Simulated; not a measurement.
# SmSb: one candidate of a structure search, part 2 of 3

Aim: relax a trial structure of SmSb and see where it ends.

DFT PBE, scalar-relativistic, plane waves, PAW; 4f electrons in the core of a trivalent norm-conserving potential.

## (3) A loose first relaxation

Contents of input.yaml:

```yaml
crystal:
  lattice:
    - [-2.15456048, 2.15456048, 2.66048056]
    - [2.15456048, -2.15456048, 2.66048056]
    - [2.15456048, 2.15456048, -2.66048056]
  atoms:
    - { symbol: Sm, position: [0.5, 0.5, 0.0] }
    - { symbol: Sb, position: [0.0, 0.0, 0.0] }
basis:
  ecutwfc: 690
kpoints:
  mp_grid: { grid: [6, 6, 6] }
hamiltonian:
  xc: pbe
  pseudopotentials:
    kind: paw
    paw: { Sm: "pseudopotentials/pbe/nc/lanthanide_3plus/Sm.nc.paw" }
scf:
  occupations: { method: gaussian, width: 0.1 }
  lower_state_search: "off"
output:
  forces: true
  stress: true
  eigenvalues: true
relax:
  adjacent_minimum: "off"
  f_tol: 0.04
  max_steps: 70
  cell: { stress_tol: 0.4 }
```

The run is started by

```
> dft run input.yaml --threads 1 --pin off --max-ram 2560MiB --backend cpu --events-out ev --progress --plain --runs-dir out
```

Log:

```text
Warning: RAYON_NUM_THREADS=1 ignored (pool sized by the plan → 1); use --threads N
Sm: read from a norm-conserving record beside PAW files; such a site has no one-centre terms, and under a hybrid no exact exchange with its core (scaled_semilocal), whatever hamiltonian.pseudopotentials.frozen_core_exchange says
Engine: dft, aarch64-unknown-linux-gnu
Pseudopotentials: kind: paw
Pseudopotential: Sm, nc, valence charge 11, recommended cutoff 680.284656 eV (normal), <dir>
Pseudopotential: Sb, paw, valence charge 15, recommended cutoff 420 eV (normal), Sb.paw
Functional definition: PBE
  parameter kappa = 0.804
  parameter beta = 0.06672455060314922
  exchange = pbe_x(kappa = kappa, mu = beta*pi^2/3)
  correlation = pbe_c(beta = beta)
Crystal: 2 atoms, lattice volume = 49.401 Å³
Basis set: ecut = 690 eV, 2059 PW (Γ), exchange–correlation on 72×72×72 points (8 copies of the dense FFT grid, shifted against one another)
Bands: 17, of which v1, the nominal top of the filled ones, is band 13 counted from 1 (12 counted from 0)
Symmetry: 16 space group operations
Space group: I4/mmm (ITA 139), of the structure as read, at distance tolerance 3.7e-5 Å
k-points: 30 of 216
Non-local potential: Sm, projectors of the file, l = 0: 2, l = 1: 2, l = 2: 2, l = 3: 1
Non-local potential: Sb, projectors of the file, l = 0: 2, l = 1: 2, l = 2: 2, l = 3: 2
PAW form: soft (Blöchl's): semilocal exchange-correlation on the pseudo side does not see the compensation charge
PAW one-centre angular grid: Sb, 590 points (default); XC on 64 Gauss nodes
Initial density: superposition of atomic densities (chi_scale 0.1, normalization cell, long waves kept (reshape's long-wave potential 0.00 eV rms))
Initial wavefunctions: pseudopotential atomic-orbital guess
Functional: x = pbe(κ = 0.804, μ = 0.2195149727645171), c = pbe(β = 0.06672455060314922)
SCF iter   1: F=—  HF=-7576.095102 eV  |F-HF|=—  |Δ(HF+E_count)|=         —  Δρ=4.03e-2  dr2=1.24e0  ethr=3.10e-3  ⟨swp⟩=6.1  Hψ=2937  notcnv=0
preconditioner: auto → Kerker (q_TF=auto, 2.451 Å⁻¹)  [metal: Δε(μ)=0.040 eV  Ē_g=6.935 eV  σ=0.100 eV  W_gap=0.22  n_scr=14 (ndim 8)  ℏωp=14.9 eV  f_vac=0.000  D(μ)=0.86/eV (n_scr^D=0)]
SCF iter   2: F=—  HF=-7575.757606 eV  |F-HF|=—  |Δ(HF+E_count)|=   3.37e-1  Δρ=2.14e-2  dr2=3.31e-1  ethr=3.10e-3  ⟨swp⟩=3.4  Hψ=1221  notcnv=0
SCF iter   3: F=—  HF=-7575.658279 eV  |F-HF|=—  |Δ(HF+E_count)|=   9.93e-2  Δρ=4.91e-3  dr2=1.49e-2  ethr=1.27e-3  ⟨swp⟩=3.4  Hψ=929  notcnv=0  defer=1
SCF iter   4: F=—  HF=-7575.657196 eV  |F-HF|=—  |Δ(HF+E_count)|=   1.08e-3  Δρ=1.52e-3  dr2=1.75e-3  ethr=5.71e-5  ⟨swp⟩=2.4  Hψ=865  notcnv=0  defer=1
SCF iter   5: F=—  HF=-7575.657087 eV  |F-HF|=—  |Δ(HF+E_count)|=   1.09e-4  Δρ=2.80e-4  dr2=3.07e-5  ethr=6.74e-6  ⟨swp⟩=2.0  Hψ=674  notcnv=0  defer=1
SCF iter   6: F=—  HF=-7575.657087 eV  |F-HF|=—  |Δ(HF+E_count)|=   3.76e-7  Δρ=5.19e-5  dr2=1.12e-6  ethr=1.18e-7  ⟨swp⟩=2.0  Hψ=749  notcnv=0  defer=1
SCF iter   7: F=-7575.657088 eV  HF=-7575.657088 eV  |F-HF|=1.18e-8  |Δ(HF+E_count)|=   3.73e-7  Δρ=1.32e-5  dr2=7.24e-8  ethr=3.85e-10  ⟨swp⟩=8.2  Hψ=2816  notcnv=0
SCF 1 converged in 7 iterations: F = -7575.657088 eV  dr2 = 7.24e-8
relax step   1: F+E_penalty+E_count = -7575.65708765 eV  Δ(F+E_penalty+E_count) = +0.000e0 eV  max|allowed force component| = 4.314e-31 eV/Å  Δτ_max = 0.0000 Å  P = +26.732 GPa  Ω = 49.401 Å³  (7 SCF iters, dr2 threshold 1.00e-7 eV, accepted)
Crystal: 2 atoms, lattice volume = 52.659 Å³
Basis set: ecut = 690 eV, 2163 PW (Γ), exchange–correlation on 72×72×72 points (8 copies of the dense FFT grid, shifted against one another)
Initial density: handed on by an earlier stage of this run
Initial wavefunctions: those handed on with the density
iter 1 solved again at ethr=1.34e-4 eV; its pass at ethr=3.10e-3 eV (dr2=3.48e-2 eV) is discarded
SCF iter   1: F=—  HF=-7576.431117 eV  |F-HF|=—  |Δ(HF+E_count)|=         —  Δρ=6.00e-3  dr2=3.53e-2  ethr=1.34e-4  ⟨swp⟩=1.8  Hψ=3870  notcnv=0
preconditioner: auto → none  [insulator: Δε(μ)=0.112 eV  Ē_g=7.109 eV  σ=0.100 eV  W_gap=0.55  n_scr=14 (ndim 8)  ℏωp=14.5 eV  f_vac=0.000  D(μ)=0.46/eV (n_scr^D=0)  ε∞_Penn≈5.1]
SCF iter   2: F=—  HF=-7576.418717 eV  |F-HF|=—  |Δ(HF+E_count)|=   1.24e-2  Δρ=1.84e-3  dr2=2.02e-3  ethr=1.34e-4  ⟨swp⟩=2.2  Hψ=822  notcnv=0
SCF iter   3: F=—  HF=-7576.418136 eV  |F-HF|=—  |Δ(HF+E_count)|=   5.81e-4  Δρ=7.44e-4  dr2=2.10e-4  ethr=7.77e-6  ⟨swp⟩=2.7  Hψ=893  notcnv=0
SCF iter   4: F=—  HF=-7576.418109 eV  |F-HF|=—  |Δ(HF+E_count)|=   2.70e-5  Δρ=2.23e-4  dr2=1.13e-5  ethr=8.09e-7  ⟨swp⟩=2.1  Hψ=671  notcnv=0
SCF iter   5: F=—  HF=-7576.418111 eV  |F-HF|=—  |Δ(HF+E_count)|=   2.36e-6  Δρ=1.25e-5  dr2=4.62e-8  ethr=7.69e-10  ⟨swp⟩=6.2  Hψ=3129  notcnv=0
SCF iter   6: F=-7576.418111 eV  HF=-7576.418111 eV  |F-HF|=6.08e-10  |Δ(HF+E_count)|=   1.93e-8  Δρ=2.59e-6  dr2=1.30e-9  ethr=1.78e-10  ⟨swp⟩=2.8  Hψ=1718  notcnv=0
SCF 2 converged in 6 iterations: F = -7576.418111 eV  dr2 = 1.30e-9
relax step   2: F+E_penalty+E_count = -7576.41811122 eV  Δ(F+E_penalty+E_count) = -7.610e-1 eV  max|allowed force component| = 3.353e-30 eV/Å  Δτ_max = 0.0000 Å  P = +16.477 GPa  Ω = 52.659 Å³  energy of the carried Pulay correction = -4.840e-5 eV  (6 SCF iters, dr2 threshold 2.00e-7 eV, accepted)
Crystal: 2 atoms, lattice volume = 56.754 Å³
Basis set: ecut = 690 eV, 2341 PW (Γ), exchange–correlation on 72×72×72 points (8 copies of the dense FFT grid, shifted against one another)
iter 1 solved again at ethr=1.14e-4 eV; its pass at ethr=3.10e-3 eV (dr2=2.95e-2 eV) is discarded
SCF iter   1: F=—  HF=-7576.880135 eV  |F-HF|=—  |Δ(HF+E_count)|=         —  Δρ=5.05e-3  dr2=2.99e-2  ethr=1.14e-4  ⟨swp⟩=1.9  Hψ=3863  notcnv=0
preconditioner: auto → none  [insulator: Δε(μ)=0.142 eV  Ē_g=6.821 eV  σ=0.100 eV  W_gap=0.57  n_scr=14 (ndim 8)  ℏωp=13.9 eV  f_vac=0.000  D(μ)=0.38/eV (n_scr^D=0)  ε∞_Penn≈5.2]
SCF iter   2: F=—  HF=-7576.869907 eV  |F-HF|=—  |Δ(HF+E_count)|=   1.02e-2  Δρ=1.62e-3  dr2=1.73e-3  ethr=1.14e-4  ⟨swp⟩=2.5  Hψ=880  notcnv=0
SCF iter   3: F=—  HF=-7576.869448 eV  |F-HF|=—  |Δ(HF+E_count)|=   4.59e-4  Δρ=6.79e-4  dr2=1.93e-4  ethr=6.64e-6  ⟨swp⟩=2.9  Hψ=911  notcnv=0
SCF iter   4: F=—  HF=-7576.869446 eV  |F-HF|=—  |Δ(HF+E_count)|=   2.45e-6  Δρ=2.86e-4  dr2=3.72e-5  ethr=7.43e-7  ⟨swp⟩=1.7  Hψ=554  notcnv=0
SCF iter   5: F=—  HF=-7576.869445 eV  |F-HF|=—  |Δ(HF+E_count)|=   7.69e-7  Δρ=5.68e-5  dr2=1.34e-6  ethr=1.43e-7  ⟨swp⟩=2.3  Hψ=724  notcnv=0
SCF iter   6: F=-7576.869445 eV  HF=-7576.869445 eV  |F-HF|=2.54e-9  |Δ(HF+E_count)|=   1.32e-7  Δρ=6.74e-6  dr2=1.51e-8  ethr=7.69e-10  ⟨swp⟩=7.7  Hψ=2746  notcnv=0
SCF 3 converged in 6 iterations: F = -7576.869445 eV  dr2 = 1.51e-8
relax step   3: F+E_penalty+E_count = -7576.86944534 eV  Δ(F+E_penalty+E_count) = -4.513e-1 eV  max|allowed force component| = 1.262e-29 eV/Å  Δτ_max = 0.0000 Å  P = +7.873 GPa  Ω = 56.754 Å³  energy of the carried Pulay correction = -1.035e-4 eV  (6 SCF iters, dr2 threshold 2.00e-7 eV, accepted)
Crystal: 2 atoms, lattice volume = 60.942 Å³
Basis set: ecut = 690 eV, 2541 PW (Γ), exchange–correlation on 72×72×72 points (8 copies of the dense FFT grid, shifted against one another)
iter 1 solved again at ethr=1.04e-4 eV; its pass at ethr=3.10e-3 eV (dr2=2.70e-2 eV) is discarded
SCF iter   1: F=—  HF=-7577.066095 eV  |F-HF|=—  |Δ(HF+E_count)|=         —  Δρ=4.54e-3  dr2=2.75e-2  ethr=1.04e-4  ⟨swp⟩=1.9  Hψ=3837  notcnv=0
preconditioner: auto → Kerker (q_TF=auto, 2.367 Å⁻¹)  [metal: Δε(μ)=0.086 eV  Ē_g=6.538 eV  σ=0.100 eV  W_gap=0.42  n_scr=14 (ndim 8)  ℏωp=13.5 eV  f_vac=0.000  D(μ)=0.51/eV (n_scr^D=0)]
SCF iter   2: F=—  HF=-7577.059826 eV  |F-HF|=—  |Δ(HF+E_count)|=   6.27e-3  Δρ=2.76e-3  dr2=1.01e-2  ethr=1.04e-4  ⟨swp⟩=1.4  Hψ=532  notcnv=0
SCF iter   3: F=—  HF=-7577.056542 eV  |F-HF|=—  |Δ(HF+E_count)|=   3.28e-3  Δρ=4.99e-4  dr2=2.25e-4  ethr=3.88e-5  ⟨swp⟩=2.0  Hψ=662  notcnv=0
SCF iter   4: F=—  HF=-7577.056546 eV  |F-HF|=—  |Δ(HF+E_count)|=   3.31e-6  Δρ=2.04e-4  dr2=4.37e-5  ethr=8.65e-7  ⟨swp⟩=2.7  Hψ=898  notcnv=0
SCF iter   5: F=—  HF=-7577.056546 eV  |F-HF|=—  |Δ(HF+E_count)|=   2.41e-7  Δρ=4.66e-5  dr2=1.62e-6  ethr=1.68e-7  ⟨swp⟩=2.1  Hψ=668  notcnv=0
SCF iter   6: F=-7577.056546 eV  HF=-7577.056546 eV  |F-HF|=1.22e-8  |Δ(HF+E_count)|=   1.63e-7  Δρ=1.24e-5  dr2=1.32e-7  ethr=7.69e-10  ⟨swp⟩=8.2  Hψ=2838  notcnv=0
SCF 4 converged in 6 iterations: F = -7577.056546 eV  dr2 = 1.32e-7
relax step   4: F+E_penalty+E_count = -7577.05654568 eV  Δ(F+E_penalty+E_count) = -1.871e-1 eV  max|allowed force component| = 9.861e-32 eV/Å  Δτ_max = 0.0000 Å  P = +1.717 GPa  Ω = 60.942 Å³  energy of the carried Pulay correction = -1.564e-4 eV  (6 SCF iters, dr2 threshold 2.00e-7 eV, accepted)
Crystal: 2 atoms, lattice volume = 62.509 Å³
Basis set: ecut = 690 eV, 2637 PW (Γ), exchange–correlation on 72×72×72 points (8 copies of the dense FFT grid, shifted against one another)
iter 1 solved again at ethr=4.20e-5 eV; its pass at ethr=3.10e-3 eV (dr2=1.09e-2 eV) is discarded
SCF iter   1: F=—  HF=-7577.087044 eV  |F-HF|=—  |Δ(HF+E_count)|=         —  Δρ=3.07e-3  dr2=1.22e-2  ethr=4.20e-5  ⟨swp⟩=2.7  Hψ=3795  notcnv=0
preconditioner: auto → Kerker (q_TF=auto, 2.357 Å⁻¹)  [metal: Δε(μ)=0.041 eV  Ē_g=6.396 eV  σ=0.100 eV  W_gap=0.22  n_scr=14 (ndim 8)  ℏωp=13.3 eV  f_vac=0.000  D(μ)=0.79/eV (n_scr^D=0)]
SCF iter   2: F=—  HF=-7577.084409 eV  |F-HF|=—  |Δ(HF+E_count)|=   2.64e-3  Δρ=1.96e-3  dr2=5.00e-3  ethr=4.20e-5  ⟨swp⟩=1.0  Hψ=511  notcnv=0
SCF iter   3: F=—  HF=-7577.082659 eV  |F-HF|=—  |Δ(HF+E_count)|=   1.75e-3  Δρ=3.20e-4  dr2=7.72e-5  ethr=1.92e-5  ⟨swp⟩=2.0  Hψ=639  notcnv=0
SCF iter   4: F=—  HF=-7577.082670 eV  |F-HF|=—  |Δ(HF+E_count)|=   1.17e-5  Δρ=1.23e-4  dr2=1.24e-5  ethr=2.97e-7  ⟨swp⟩=2.7  Hψ=929  notcnv=0
SCF iter   5: F=—  HF=-7577.082671 eV  |F-HF|=—  |Δ(HF+E_count)|=   1.14e-6  Δρ=2.58e-5  dr2=4.59e-7  ethr=4.75e-8  ⟨swp⟩=2.3  Hψ=735  notcnv=0
SCF iter   6: F=-7577.082672 eV  HF=-7577.082672 eV  |F-HF|=1.03e-8  |Δ(HF+E_count)|=   1.39e-7  Δρ=6.50e-6  dr2=2.92e-8  ethr=7.69e-10  ⟨swp⟩=7.2  Hψ=2666  notcnv=0
SCF 5 converged in 6 iterations: F = -7577.082672 eV  dr2 = 2.92e-8
relax step   5: F+E_penalty+E_count = -7577.08267151 eV  Δ(F+E_penalty+E_count) = -2.613e-2 eV  max|allowed force component| = 2.461e-29 eV/Å  Δτ_max = 0.0000 Å  P = -0.140 GPa  Ω = 62.509 Å³  energy of the carried Pulay correction = -1.786e-4 eV  (6 SCF iters, dr2 threshold 2.00e-7 eV, accepted)
Basis set: ecut = 690 eV, 2637 PW (Γ), exchange–correlation on 80×80×80 points (8 copies of the dense FFT grid, shifted against one another)
Initial wavefunctions: pseudopotential atomic-orbital guess (no wavefunctions were taken with the density)
iter 1 solved again at ethr=3.39e-7 eV; its pass at ethr=3.10e-3 eV (dr2=8.81e-5 eV) is discarded
SCF iter   1: F=—  HF=-7577.094603 eV  |F-HF|=—  |Δ(HF+E_count)|=         —  Δρ=6.96e-4  dr2=2.51e-5  ethr=3.39e-7  ⟨swp⟩=4.2  Hψ=4302  notcnv=0
preconditioner: auto → none  [insulator: Δε(μ)=0.691 eV  Ē_g=6.367 eV  σ=0.100 eV  W_gap=0.57  n_scr=14 (ndim 8)  ℏωp=13.3 eV  f_vac=0.000  D(μ)=0.83/eV (n_scr^D=0)  ε∞_Penn≈5.4]
SCF iter   2: F=—  HF=-7577.094662 eV  |F-HF|=—  |Δ(HF+E_count)|=   5.92e-5  Δρ=3.50e-4  dr2=5.90e-6  ethr=9.64e-8  ⟨swp⟩=2.1  Hψ=627  notcnv=0
SCF iter   3: F=—  HF=-7577.094684 eV  |F-HF|=—  |Δ(HF+E_count)|=   2.18e-5  Δρ=2.50e-5  dr2=5.21e-7  ethr=2.27e-8  ⟨swp⟩=2.1  Hψ=891  notcnv=0
SCF iter   4: F=—  HF=-7577.094684 eV  |F-HF|=—  |Δ(HF+E_count)|=   2.30e-7  Δρ=7.86e-6  dr2=1.26e-8  ethr=2.00e-9  ⟨swp⟩=2.5  Hψ=858  notcnv=0
SCF iter   5: F=-7577.094684 eV  HF=-7577.094684 eV  |F-HF|=8.09e-10  |Δ(HF+E_count)|=   1.18e-8  Δρ=1.69e-6  dr2=2.85e-10  ethr=4.92e-12  ⟨swp⟩=7.2  Hψ=2489  notcnv=0
SCF 6 converged in 5 iterations: F = -7577.094684 eV  dr2 = 2.85e-10
relax step   6: F+E_penalty+E_count = -7577.09468402 eV  Δ(F+E_penalty+E_count) = -1.201e-2 eV  max|allowed force component| = 2.459e-29 eV/Å  Δτ_max = 0.0000 Å  P = +0.164 GPa  Ω = 62.509 Å³  stress off target by 5.22e-1 GPa  SCF on the basis re-selected at this cell (its energy is not comparable with the rows above)  (5 SCF iters)
basis re-selected at this cell: Δ(F+E_penalty+E_count) = -1.201e-2 eV, ΔP = +0.304 GPa vs the last step (what re-selecting the basis moved, of the pressure what is left beyond the Pulay correction that the steps carried, after the strain that the cell walked since its last selection, with what the two solves' SCF thresholds leave and, on support functions, any second-order correction that the steps lacked; it is no measure of the basis error at this ecutwfc). The dense FFT grid was sized anew with the basis: this SCF ran on 40×40×40 points, the steps before it on 36×36×36, so part of this shift can come from that change (see relax.cell in the input reference). This SCF's stress stands 5.22e-1 GPa from its target on what of the cell is left free (relax.cell.stress_tol is 4.00e-1 GPa) and its largest allowed force component is 2.46e-29 eV/Å (relax.f_tol is 4.00e-2 eV/Å): not within both, so this SCF does not close the relaxation
Crystal: 2 atoms, lattice volume = 62.679 Å³
iter 1 solved again at ethr=4.20e-7 eV; its pass at ethr=3.10e-3 eV (dr2=1.09e-4 eV) is discarded
SCF iter   1: F=—  HF=-7577.095139 eV  |F-HF|=—  |Δ(HF+E_count)|=         —  Δρ=3.61e-4  dr2=1.68e-4  ethr=4.20e-7  ⟨swp⟩=3.4  Hψ=3630  notcnv=0
preconditioner: auto → none  [insulator: Δε(μ)=0.704 eV  Ē_g=6.359 eV  σ=0.100 eV  W_gap=0.60  n_scr=14 (ndim 8)  ℏωp=13.3 eV  f_vac=0.000  D(μ)=0.85/eV (n_scr^D=0)  ε∞_Penn≈5.4]
SCF iter   2: F=—  HF=-7577.095081 eV  |F-HF|=—  |Δ(HF+E_count)|=   5.74e-5  Δρ=1.03e-4  dr2=1.09e-5  ethr=4.20e-7  ⟨swp⟩=2.3  Hψ=722  notcnv=0
SCF iter   3: F=—  HF=-7577.095079 eV  |F-HF|=—  |Δ(HF+E_count)|=   2.49e-6  Δρ=4.13e-5  dr2=1.53e-6  ethr=4.18e-8  ⟨swp⟩=2.8  Hψ=897  notcnv=0
SCF iter   4: F=-7577.095078 eV  HF=-7577.095078 eV  |F-HF|=8.60e-9  |Δ(HF+E_count)|=   3.96e-7  Δρ=1.82e-5  dr2=9.73e-8  ethr=7.69e-10  ⟨swp⟩=5.5  Hψ=2825  notcnv=0
SCF 7 converged in 4 iterations: F = -7577.095078 eV  dr2 = 9.73e-8
relax step   7: F+E_penalty+E_count = -7577.09507846 eV  Δ(F+E_penalty+E_count) = -3.944e-4 eV  max|allowed force component| = 7.704e-32 eV/Å  Δτ_max = 0.0000 Å  P = +0.005 GPa  Ω = 62.679 Å³  energy of the carried Pulay correction = -1.488e-6 eV  (4 SCF iters, dr2 threshold 2.00e-7 eV, accepted)
iter 1 solved again at ethr=2.36e-7 eV; its pass at ethr=3.10e-3 eV (dr2=6.12e-5 eV) is discarded
SCF iter   1: F=—  HF=-7577.095081 eV  |F-HF|=—  |Δ(HF+E_count)|=         —  Δρ=1.79e-5  dr2=9.72e-8  ethr=2.36e-7  ⟨swp⟩=4.2  Hψ=4345  notcnv=0
preconditioner: auto → none  [insulator: Δε(μ)=0.707 eV  Ē_g=6.357 eV  σ=0.100 eV  W_gap=0.62  n_scr=14 (ndim 8)  ℏωp=13.3 eV  f_vac=0.000  D(μ)=0.84/eV (n_scr^D=0)  ε∞_Penn≈5.4]
SCF iter   2: F=—  HF=-7577.095080 eV  |F-HF|=—  |Δ(HF+E_count)|=   8.03e-7  Δρ=8.88e-6  dr2=2.33e-8  ethr=3.74e-10  ⟨swp⟩=2.9  Hψ=1033  notcnv=0
SCF iter   3: F=—  HF=-7577.095080 eV  |F-HF|=—  |Δ(HF+E_count)|=   7.75e-9  Δρ=2.45e-6  dr2=7.00e-9  ethr=8.97e-11  ⟨swp⟩=2.0  Hψ=867  notcnv=0
SCF iter   4: F=-7577.095080 eV  HF=-7577.095080 eV  |F-HF|=5.64e-11  |Δ(HF+E_count)|=   2.32e-9  Δρ=4.82e-7  dr2=9.48e-11  ethr=4.92e-12  ⟨swp⟩=5.3  Hψ=2715  notcnv=0
SCF 8 converged in 4 iterations: F = -7577.095080 eV  dr2 = 9.48e-11
relax step   8: F+E_penalty+E_count = -7577.09508032 eV  Δ(F+E_penalty+E_count) = -1.863e-6 eV  max|allowed force component| = 4.930e-32 eV/Å  Δτ_max = 0.0000 Å  P = +0.005 GPa  Ω = 62.679 Å³  stress off target by 5.39e-2 GPa  SCF on the basis re-selected at this cell (its energy is not comparable with the rows above)  (4 SCF iters)
basis re-selected at this cell: Δ(F+E_penalty+E_count) = -1.863e-6 eV, ΔP = +0.000 GPa vs the last step (what re-selecting the basis moved, of the pressure what is left beyond the Pulay correction that the steps carried, after the strain that the cell walked since its last selection, with what the two solves' SCF thresholds leave and, on support functions, any second-order correction that the steps lacked; it is no measure of the basis error at this ecutwfc). This SCF's stress stands 5.39e-2 GPa from its target on what of the cell is left free (relax.cell.stress_tol is 4.00e-1 GPa) and its largest allowed force component is 4.93e-32 eV/Å (relax.f_tol is 4.00e-2 eV/Å): within both
SCF converged after 4 iterations
Free energy (F): -7577.095080 eV
Harris-Foulkes:  -7577.095080 eV  (|F-HF|=5.64e-11)
Internal energy: -7577.090857 eV  (E = F + TS)
E sigma→0 (E₀):  -7577.092968 eV
Entropy (-TS):   -0.004224 eV (-2.112 meV/atom)
Fermi energy:    9.914067 eV
--- Per-component energies (eV) ---
  E_band       = -252.350878
  E_kinetic    = 466.413401
  E_local      = -2126.806219  (includes V_loc(G=0)·N_el)
  E_nonlocal   = 396.359706
  E_hartree    = 896.605097
  E_xc         = -410.579462
  E_vxc        = -283.841002  (∫ρ·V_xc dr)
  E_paw        = -4577.143658  (= ΣΔE_a)
  E_vpaw       = -497.687416  (= ΣTr[D̂ρ^β])
  E_aug_tail   = -0.000000  (compensation charges beyond the density's cutoff)
  E_ewald      = -2221.939721
  E_smearing   = -0.004224  (= −TS)
  E_closure    = 0.000000  (closes the sum)
  Σ components = -7577.095080   (vs F -7577.095080, Δ=0.00e0)
--- Forces (eV/Å), atoms counted from 1 ---
  atom   1  Sm     0.00000000     0.00000000     0.00000000
  atom   2  Sb     0.00000000     0.00000000     0.00000000
  max |Σ_I F_I| component: 2.96e-31 eV/Å
--- Stress (GPa, compression-positive) ---
       -0.019387       0.000000       0.000000
        0.000000      -0.019387      -0.000000
        0.000000       0.000000       0.053910
  P = ⅓ Tr σ = 0.0050 GPa (0.050 kbar)
--- Band table (eV; the first three rows and the last of 30) ---
  k-point 0: bands = ["-31.1873", "-17.8754", "-17.8753", "-17.8443", "-17.8443", "-17.8443", "-10.5334", "-10.5334", "-10.5332", "0.4814", "10.8067", "10.8067", "10.8088", "11.1104", "11.1104", "11.1146", "11.7430"]
  k-point 1: bands = ["-31.1852", "-17.8777", "-17.8749", "-17.8447", "-17.8433", "-17.8433", "-10.5624", "-10.5458", "-10.5456", "0.8292", "8.3788", "9.8929", "9.8930", "10.6003", "11.9387", "12.6336", "12.6357"]
  k-point 2: bands = ["-31.1814", "-17.8761", "-17.8739", "-17.8453", "-17.8411", "-17.8410", "-10.6255", "-10.5713", "-10.5713", "1.3271", "7.3434", "9.5763", "9.5765", "9.8657", "12.3817", "13.8094", "13.8098"]
  k-point 29: bands = ["-31.1797", "-17.8734", "-17.8723", "-17.8457", "-17.8399", "-17.8399", "-10.6597", "-10.5848", "-10.5848", "1.4056", "7.7017", "9.5753", "9.5983", "9.5983", "12.6430", "13.3715", "13.8016"]
--- Relaxed structure (6 steps of the walk, 6 accepted, 2 SCFs on fresh bases) ---
  F+E_penalty+E_count = -7577.09508032 eV   max|allowed force component| = 4.930e-32 eV/Å   (the final SCF, on the basis selected at the relaxed cell)
  cell:  # Å, volume = 62.6786 Å³
    - [-2.2298357561545017, 2.2298357561545017, 3.1514750890756247]
    - [2.2298357561545017, -2.2298357561545017, 3.1514750890756247]
    - [2.2298357561545017, 2.2298357561545017, -3.1514750890756247]
  atoms:
    - { symbol: Sm, position: [0.5, 0.5, 7.670180891377442e-35] }
    - { symbol: Sb, position: [1.4478060643203766e-34, 1.3657501870290267e-34, -8.205587729134996e-36] }
```

Wall time 30 s (1 thread of Arm Neoverse V1, shared host); peak memory 0.35 GiB.

Step by step:

| step | energy from step 1 (eV/cell) | largest force component (eV/Å) | pressure (GPa) | volume (Å³) |
| --- | --- | --- | --- | --- |
| 1 | 0.0000 | 0.0000 | 26.73 | 49.40 |
| 2 | -0.7610 | 0.0000 | 16.48 | 52.66 |
| 3 | -1.2124 | 0.0000 | 7.87 | 56.75 |
| 4 | -1.3995 | 0.0000 | 1.72 | 60.94 |
| 5 | -1.4256 | 0.0000 | -0.14 | 62.51 |
| 6 | -1.4376 | 0.0000 | 0.16 | 62.51 |
| 7 | -1.4380 | 0.0000 | 0.00 | 62.68 |
| 8 | -1.4380 | 0.0000 | 0.01 | 62.68 |

Step 1 is the start. Steps 6, 8 each repeat the geometry before them on a plane-wave basis chosen anew, so the energy can jump there without any move.

Lengths and angles in the start's conventional setting:

|  | before | after | change |
| --- | --- | --- | --- |
| a (Å) | 4.309 | 4.460 | +3.5 % |
| b (Å) | 4.309 | 4.460 | +3.5 % |
| c (Å) | 5.321 | 6.303 | +18.5 % |
| volume (Å³/atom) | 24.70 | 31.34 | +26.9 % |
| shortest distance (Å) | 2.660 | 3.151 | +18.5 % |
| space group (0.01 Å) | I4/mmm | Fm-3m | changed |

Forces and stress were held to the start's 16 operations: a distortion of lower symmetry was not tested.

(Part 2 of 3 ends here.)
